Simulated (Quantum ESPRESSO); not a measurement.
## NaSe: equation of state with PBE

Crystal: NaSe.

```
Se Na
1.0
     0.00000    2.99326    2.99326
     2.99326    0.00000    2.99326
     2.99326    2.99326    0.00000
Se Na
1 1
Direct
  0.50000 0.50000 0.50000
  0.00000 0.00000 0.00000
```

The cell comes from a database or a generator and needn't be the stable form of this composition.

| Item | Value |
| --- | --- |
| Program | Quantum ESPRESSO 7.5 |
| Task | equation of state |
| Functional | PBE |
| Potentials or basis | SSSP 1.3 efficiency PBE |
| Cutoff | 748 eV |
| Density cutoff | 5987 eV |
| k mesh | 8 × 8 × 8 |
| Occupations | fermi-dirac, width 0.05 eV |
| Spin | no spin polarisation |

```json
{
  "Equilibrium volume": "26.26 Å³/atom",
  "Bulk modulus": "22 GPa",
  "Pressure derivative of the bulk modulus": "4.6"
}
```

Energy against volume, from the lowest point:
| volume (Å³/atom) | energy (meV/atom) |
| --- | --- |
| 25.209 | 3.20 |
| 25.746 | 0.74 |
| 26.282 | 0.00 |
| 26.818 | 0.78 |
| 27.355 | 2.93 |
| 27.891 | 6.30 |
| 28.428 | 10.74 |

All runs of the series together: 2.2 min on 1 thread of AMD EPYC 7R13 Processor (Zen 3), on a shared host.
